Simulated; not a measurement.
## GePbO3: convergence with k mesh

Input of the first run (k mesh 2 × 2 × 2); the others differ in this setting and in those tied to it:

input.yaml

```yaml
crystal:
  lattice:
    - [3.888437, 0.0, 0.0]
    - [0.0, 3.888437, 0.0]
    - [0.0, 0.0, 3.888437]
  atoms:
    - { symbol: Pb, position: [0.0, 0.0, 0.0] }
    - { symbol: Ge, position: [0.5, 0.5, 0.5] }
    - { symbol: O, position: [0.5, 0.0, 0.5] }
    - { symbol: O, position: [0.5, 0.5, 0.0] }
    - { symbol: O, position: [0.0, 0.5, 0.5] }
hamiltonian:
  xc: lda
  pseudopotentials: { kind: paw }
kpoints:
  mp_grid: { grid: [2, 2, 2] }
scf:
  occupations: { method: fermi_dirac, width: 0.05 }
output:
  forces: true
  stress: true
  eigenvalues: true
```

Potentials or basis: built-in PAW.

Command:

```console
$ dft run input.yaml --threads 2 --pin off --max-ram 5632MiB --backend cpu --events-out ev --progress --plain --runs-dir out
```

The cell comes from a database or a generator and needn't be the stable form of this composition.

Hardware: 2 threads of Arm Neoverse V1 (shared host).

Task: The values tried are 2 × 2 × 2, 3 × 3 × 3, 4 × 4 × 4, 5 × 5 × 5, 6 × 6 × 6, 8 × 8 × 8, 9 × 9 × 9, 11 × 11 × 11, loosest first. From which on does the energy stay within 1 meV/atom of the tightest run that finished?

Result: From 5 × 5 × 5 on.

```csv
k mesh,"energy less the tightest run, at zero smearing (meV/atom)",pressure (GPa),SCF cycles,CPU time (s),peak memory (GiB)
2 × 2 × 2,58.92,-5.07,7,1,0.29
3 × 3 × 3,-2.21,-10.37,7,1.1,0.29
4 × 4 × 4,-1.57,-10.81,7,1.6,0.3
5 × 5 × 5,-0.99,-11.03,7,1.6,0.31
6 × 6 × 6,-0.75,-11.22,7,2.4,0.33
8 × 8 × 8,-0.18,-11.28,7,3.7,0.35
9 × 9 × 9,0.08,-11.23,7,3.7,0.35
11 × 11 × 11,0.00,-11.19,7,5.6,0.37
```

Against the tightest run, the pressure stays within 0.1 GPa from 6 × 6 × 6 on. Meshes of other sizes hit other points, so gaps and Fermi surfaces needn't settle smoothly. The tightest run that finished is the yardstick and may itself not be fully converged.

Caveat, for the tightest run too: the pressure holds a Pulay correction of +0.9 GPa for the finite cutoff; the PAW data sets come from PBE, with cores solved anew for the run's functional, which leaves a small shift of forces and pressure. The run has no spin-orbit coupling, so splittings on Pb are missing.
